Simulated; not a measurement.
# WC: a test of stability by relaxation and further scans, part 2 of 2

The task, for WC: break the symmetry and see whether a relaxation comes back.

DFT PBEsol, scalar-relativistic, plane waves, PAW. The steps go on from the part before.

**8. Single point of the disturbed structure**

The input, input.yaml:

```yaml
crystal:
  lattice:
    - [0.0, -2.1726853746, -2.1726853746]
    - [0.0, 2.1726853746, -2.1726853746]
    - [4.3453707493, 0.0, 0.0]
  atoms:
    - { symbol: W, position: [0.420251346, 0.4669095494, 0.4863552779] }
    - { symbol: W, position: [0.079748654, 0.0330904506, 0.0136447221] }
    - { symbol: C, position: [0.5421005258, 0.5426264726, -0.0071697514] }
    - { symbol: C, position: [-0.0421005258, -0.0426264726, 0.5071697514] }
basis:
  ecutwfc: 420
kpoints:
  mp_grid: { grid: [12, 12, 8] }
hamiltonian:
  xc: pbesol
scf:
  occupations: { method: gaussian, width: 0.15 }
output:
  forces: true
  stress: true
  eigenvalues: true
  write_density: true
  write_potential: true
  elf: true
  volumetric_format: npy
```

The run is started by

```sh
> dft run input.yaml --threads 1 --pin off --max-ram 2560MiB --backend cpu --events-out ev --progress --plain --runs-dir out
```

Output:

```text
Warning: RAYON_NUM_THREADS=1 ignored (pool sized by the plan → 1); use --threads N
Engine: dft, aarch64-unknown-linux-gnu
Pseudopotentials: kind: paw
Pseudopotential: W, paw, valence charge 14, recommended cutoff 420 eV (normal), W.paw
Pseudopotential: C, paw, valence charge 4, recommended cutoff 420 eV (normal), C.paw
Functional definition: PBEsol
  exchange = pbesol_x
  correlation = pbesol_c
Crystal: 4 atoms, lattice volume = 41.025 Å³
Basis set: ecut = 420 eV, 799 PW (Γ), exchange–correlation on 48×48×60 points (8 copies of the dense FFT grid, shifted against one another)
Bands: 22, of which v1, the nominal top of the filled ones, is band 18 counted from 1 (17 counted from 0)
Symmetry: 2 space group operations
Space group: P-1 (ITA 2), of the structure as read, at distance tolerance 3.4e-5 Å
k-points: 580 of 1152
Non-local potential: W, projectors of the file, l = 0: 3, l = 1: 2, l = 2: 2, l = 3: 1
Non-local potential: C, projectors of the file, l = 0: 2, l = 1: 2, l = 2: 1
PAW form: soft (Blöchl's): semilocal exchange-correlation on the pseudo side does not see the compensation charge
PAW frozen core: W, regenerated for the run's functional, and the local potential with it (the file was generated under x = pbe(κ = 0.804, μ = 0.2195149727645171), c = pbe(β = 0.06672455060314922))
PAW frozen core: C, regenerated for the run's functional, and the local potential with it (the file was generated under x = pbe(κ = 0.804, μ = 0.2195149727645171), c = pbe(β = 0.06672455060314922))
PAW one-centre angular grid: W, 590 points (default); XC on 64 Gauss nodes
PAW one-centre angular grid: C, 110 points (default); XC on 64 Gauss nodes
Initial density: superposition of atomic densities (neutral atoms: chi_scale 0, normalization atom), corrected by the library's trained network
Initial wavefunctions: pseudopotential atomic-orbital guess
Functional: x = pbesol(κ = 0.804, μ = 0.12345679012345678), c = pbesol(β = 0.046)
SCF iter   1: F=—  HF=-21005.380993 eV  |F-HF|=—  |Δ(HF+E_count)|=         —  Δρ=8.45e-3  dr2=1.39e-2  ethr=1.77e-3  ⟨swp⟩=5.0  Hψ=57239  notcnv=0
preconditioner: auto → Kerker (q_TF=auto, 2.670 Å⁻¹)  [metal: Δε(μ)=0.001 eV  Ē_g=8.006 eV  σ=0.150 eV  W_gap=0.00  n_scr=14 (ndim 8)  ℏωp=25.9 eV  f_vac=0.000  D(μ)=1.65/eV (n_scr^D=14)]
SCF iter   2: F=—  HF=-21005.379151 eV  |F-HF|=—  |Δ(HF+E_count)|=   1.84e-3  Δρ=4.77e-3  dr2=4.51e-3  ethr=3.87e-5  ⟨swp⟩=1.1  Hψ=17430  notcnv=0
SCF iter   3: F=—  HF=-21005.378371 eV  |F-HF|=—  |Δ(HF+E_count)|=   7.80e-4  Δρ=3.82e-4  dr2=3.86e-5  ethr=1.25e-5  ⟨swp⟩=2.4  Hψ=20094  notcnv=0
SCF iter   4: F=—  HF=-21005.378379 eV  |F-HF|=—  |Δ(HF+E_count)|=   7.72e-6  Δρ=9.47e-5  dr2=2.15e-6  ethr=1.07e-7  ⟨swp⟩=2.5  Hψ=20397  notcnv=0
SCF iter   5: F=—  HF=-21005.378379 eV  |F-HF|=—  |Δ(HF+E_count)|=   2.14e-7  Δρ=1.69e-5  dr2=1.01e-7  ethr=5.96e-9  ⟨swp⟩=2.2  Hψ=19920  notcnv=0
SCF iter   6: F=-21005.378379 eV  HF=-21005.378379 eV  |F-HF|=1.35e-9  |Δ(HF+E_count)|=   1.37e-8  Δρ=2.51e-6  dr2=2.69e-9  ethr=2.78e-10  ⟨swp⟩=9.0  Hψ=84136  notcnv=0
SCF 1 converged in 6 iterations: F = -21005.378379 eV  dr2 = 2.69e-9
SCF converged after 6 iterations
Free energy (F): -21005.378379 eV
Harris-Foulkes:  -21005.378379 eV  (|F-HF|=1.35e-9)
Internal energy: -21005.359654 eV  (E = F + TS)
E sigma→0 (E₀):  -21005.369016 eV
Entropy (-TS):   -0.018725 eV (-4.681 meV/atom)
Fermi energy:    21.809416 eV
--- Per-component energies (eV) ---
  E_band       = -106.857757
  E_kinetic    = 1087.553182
  E_local      = -1312.153795  (includes V_loc(G=0)·N_el)
  E_nonlocal   = 58.646447
  E_hartree    = 463.578851
  E_xc         = -629.390264
  E_vxc        = -600.554329  (∫ρ·V_xc dr)
  E_paw        = -17062.420052  (= ΣΔE_a)
  E_vpaw       = -267.507566  (= ΣTr[D̂ρ^β])
  E_aug_tail   = -0.000097  (compensation charges beyond the density's cutoff)
  E_ewald      = -3611.659711
  E_core_change = 0.485785  (= ΣΔE_core)
  E_smearing   = -0.018725  (= −TS)
  E_closure    = 0.000000  (closes the sum)
  Σ components = -21005.378379   (vs F -21005.378379, Δ=0.00e0)
--- Forces (eV/Å), atoms counted from 1 ---
  atom   1  W      0.01637497    -0.51506611    -2.09567385
  atom   2  W     -0.01637497     0.51506611     2.09567385
  atom   3  C     -0.24841938    -0.88031780    -0.13072390
  atom   4  C      0.24841938     0.88031780     0.13072390
  max |Σ_I F_I| component: 0.00e0 eV/Å
--- Stress (GPa, compression-positive) ---
        0.779524       1.816442       2.820449
        1.816442      -0.181620       2.725314
        2.820449       2.725313      15.049032
  P = ⅓ Tr σ = 5.2156 GPa (52.156 kbar)
--- Band table (eV; the first three rows and the last of 580) ---
  k-point 0: bands = ["-53.0349", "-52.9387", "-17.7256", "-17.3726", "-17.2543", "-17.1607", "-17.0308", "-16.8455", "6.3197", "8.7517", "16.3289", "16.3756", "17.5100", "19.1757", "19.3698", "20.1822", "20.1963", "20.3236", "21.1133", "21.1205", "21.7959", "22.6754"]
  k-point 1: bands = ["-53.0318", "-52.9418", "-17.7050", "-17.3643", "-17.2594", "-17.1640", "-17.0374", "-16.8639", "6.4670", "8.7647", "16.0179", "16.4597", "17.3807", "18.7651", "19.0766", "19.8307", "20.0188", "20.7321", "21.0804", "21.4557", "22.0213", "22.7965"]
  k-point 2: bands = ["-53.0232", "-52.9504", "-17.6475", "-17.3427", "-17.2766", "-17.1750", "-17.0545", "-16.9086", "6.8823", "8.7478", "15.4917", "16.4734", "17.0178", "17.7638", "18.7671", "19.4618", "19.8782", "20.9988", "21.4029", "22.0567", "22.1357", "23.2452"]
  k-point 579: bands = ["-52.9652", "-52.9505", "-17.7252", "-17.6788", "-17.5120", "-17.4714", "-17.0832", "-17.0028", "9.4190", "9.4435", "15.6342", "15.7324", "16.2615", "16.4602", "16.6034", "16.9147", "21.5505", "21.8974", "23.0279", "23.5702", "24.4917", "24.6261"]
```

Run time: 34 s. Hardware: 1 thread of Arm Neoverse V2, shared host; peak memory 0.61 GiB.

Density in a lattice plane of the grid's cell (edges 3.07 and 3.07 Å, at 0.014 of the third edge), which holds W and C.

Values in e/Å³, 12 rows by 12 columns:
```
5.00 5.10 4.79 3.26 1.39 0.60 0.42 0.39 0.39 0.52 1.47 3.45
3.01 3.40 2.85 1.73 0.93 0.69 0.65 0.61 0.54 0.53 0.85 1.81
0.98 1.13 0.99 0.79 0.81 0.96 1.09 1.04 0.85 0.64 0.57 0.69
0.41 0.44 0.50 0.63 0.94 1.35 1.61 1.55 1.27 0.85 0.56 0.43
0.31 0.32 0.40 0.61 1.06 1.57 1.76 1.72 1.52 1.01 0.59 0.38
0.29 0.30 0.39 0.60 1.05 1.56 1.75 1.72 1.52 1.01 0.58 0.37
0.38 0.40 0.46 0.59 0.90 1.31 1.56 1.50 1.23 0.82 0.53 0.40
0.85 0.97 0.86 0.71 0.76 0.92 1.05 1.00 0.82 0.61 0.52 0.61
2.49 2.85 2.34 1.38 0.79 0.63 0.60 0.56 0.50 0.48 0.71 1.46
4.74 4.97 4.50 2.92 1.23 0.56 0.40 0.37 0.37 0.48 1.32 3.14
5.20 4.58 5.12 4.16 1.75 0.59 0.33 0.29 0.32 0.54 1.92 4.30
5.12 4.29 5.09 4.36 1.86 0.61 0.33 0.29 0.33 0.56 2.03 4.46
```
Columns run along the first of these edges and rows up along the second, over one cell in 12 and 12 even steps from the bottom left corner. Atoms in the plane (fractional): W at (0.08, 0.03), C at (0.54, 0.54).

ELF in the same plane.

Ten even steps from '0' (0.07) to '9' (0.80):
```
643467864222344321135787
877778753234566542124678
888876543346788764223467
677654333578999986432245
333322235799999998753222
111112357999888999975321
111123578986545689987532
222235788864212479998753
333346788853000268999764
322346788853001368998754
222234678876434579998643
111123467888767889976422
222222246789888998754222
444432224578899887532223
788765322346788764222356
888887642224566543123578
766678753112344321124788
532357875211233221135887
300046875211222211146886
300046875211223211136886
```
Columns run along the first of these edges and rows up along the second, over one cell in 24 and 20 even steps from the bottom left corner. Atoms in the plane (fractional): W at (0.08, 0.03), C at (0.54, 0.54).

Both are smooth fields of the valence electrons: close to the nuclei they are not physical.

The highest ELF values outside the cores: 0.81 in the shell around C, 0.7 Å from C.

**9. Relaxation of the disturbed structure**

input.yaml, as its differences from that of step 8:

```diff
@@ -22,5 +22,5 @@
   eigenvalues: true
-  write_density: true
-  write_potential: true
-  elf: true
-  volumetric_format: npy
+relax:
+  adjacent_minimum: "off"
+  f_tol: 0.01
+  max_steps: 80
```

The run is started by

```sh
> dft run input.yaml --threads 1 --pin off --max-ram 2560MiB --backend cpu --events-out ev --progress --plain --runs-dir out
```

Output, shortened:

```text
Warning: output.stress: scf.convergence.dr2_threshold = 1e-7 eV (the SCF's general default) is looser than the 4e-10 eV advised for a printed stress (1e-10 eV for each atom of the cell: 4). What an SCF threshold leaves in a stress goes as its square root, and in the free energy as the [...]
Warning: RAYON_NUM_THREADS=1 ignored (pool sized by the plan → 1); use --threads N
[...]
[... 4 set-up lines as earlier in the session ...]
[...]
Crystal: 4 atoms, lattice volume = 41.025 Å³
Basis set: ecut = 420 eV, 799 PW (Γ), exchange–correlation on 48×48×60 points (8 copies of the dense FFT grid, shifted against one another)
Bands: 22, of which v1, the nominal top of the filled ones, is band 18 counted from 1 (17 counted from 0)
[... 2 set-up lines as earlier in the session ...]
k-points: 580 of 1152
[...]
E sigma→0 (E₀):  -21005.723416 eV
Entropy (-TS):   -0.015879 eV (-3.970 meV/atom)
Fermi energy:    22.113585 eV
[...]
--- Forces (eV/Å), atoms counted from 1 ---
  atom   1  W      0.00137957     0.00322040     0.00056223
  atom   2  W     -0.00137957    -0.00322040    -0.00056223
  atom   3  C      0.00064189     0.00284094     0.00024560
  atom   4  C     -0.00064189    -0.00284094    -0.00024560
[...]
--- Stress (GPa, compression-positive) ---
        9.093104      -0.009191      -0.003899
       -0.009191      -4.403748       0.000014
       -0.003899       0.000014      -4.403883
  P = ⅓ Tr σ = 0.0952 GPa (0.952 kbar)
--- Band table (eV; the first three rows and the last of 580) ---
[... band rows left out ...]
[...]
--- Relaxed structure (9 steps of the walk, 9 accepted, 0 SCFs on fresh bases) ---
  F+E_penalty+E_count = -21005.73135576 eV   max|allowed force component| = 3.220e-3 eV/Å
  atoms:
    - { symbol: W, position: [0.5001297291740909, 0.49994553609534936, 0.47779845227539375] }
    - { symbol: W, position: [-0.0001297291740908748, 5.446390465068317e-5, 0.02220154772460622] }
    - { symbol: C, position: [0.4999543434440393, 0.4999934141196179, -0.018860347062439692] }
    - { symbol: C, position: [4.565655596072983e-5, 6.585880382090534e-6, 0.5188603470624397] }
```

It took 3.8 min on 1 thread of Arm Neoverse V2, shared host; peak memory 0.66 GiB.

Relaxation path:

```
step  E - E(step 1) (eV/cell)  largest force component (eV/Å)
   1                   0.0000                          2.0957
   2                  -0.2900                          0.7577
   3                  -0.3292                          0.2492
   4                  -0.3373                          0.1529
   5                  -0.3412                          0.0931
   6                  -0.3447                          0.2338
   7                  -0.3519                          0.0528
   8                  -0.3530                          0.0032
   9                  -0.3530                          0.0032
```

Step 1 is the start.

**10. Outcome**

The summary covers parts 1 to 2.

| quantity | value |
| --- | --- |
| cost of the disturbance (test of stability by relaxation, step 3) | 1.8 meV/atom |
| end of the relaxation, from the reference (test of stability by relaxation, step 3) | +0.0 meV/atom |
| final space group (test of stability by relaxation, step 3) | Fm-3m (tolerance 0.05 Å; reference Fm-3m) |
| cost of the disturbance (symmetry broken, then relaxed, step 7) | 73.2 meV/atom |
| end of the relaxation, from the reference (symmetry broken, then relaxed, step 7) | -15.0 meV/atom |
| final space group (symmetry broken, then relaxed, step 7) | P4/nmm (tolerance 0.05 Å; reference Fm-3m) |

In words: Test of stability by relaxation, step 3: the relaxation returns to the undisturbed structure, within 1.5 meV/atom: a sign of a true local minimum against this disturbance. Symmetry broken, then relaxed, step 7: it ends 15.0 meV/atom below the reference in P4/nmm: the more symmetric structure was not the lowest nearby. The runs treat W without spin-orbit coupling.
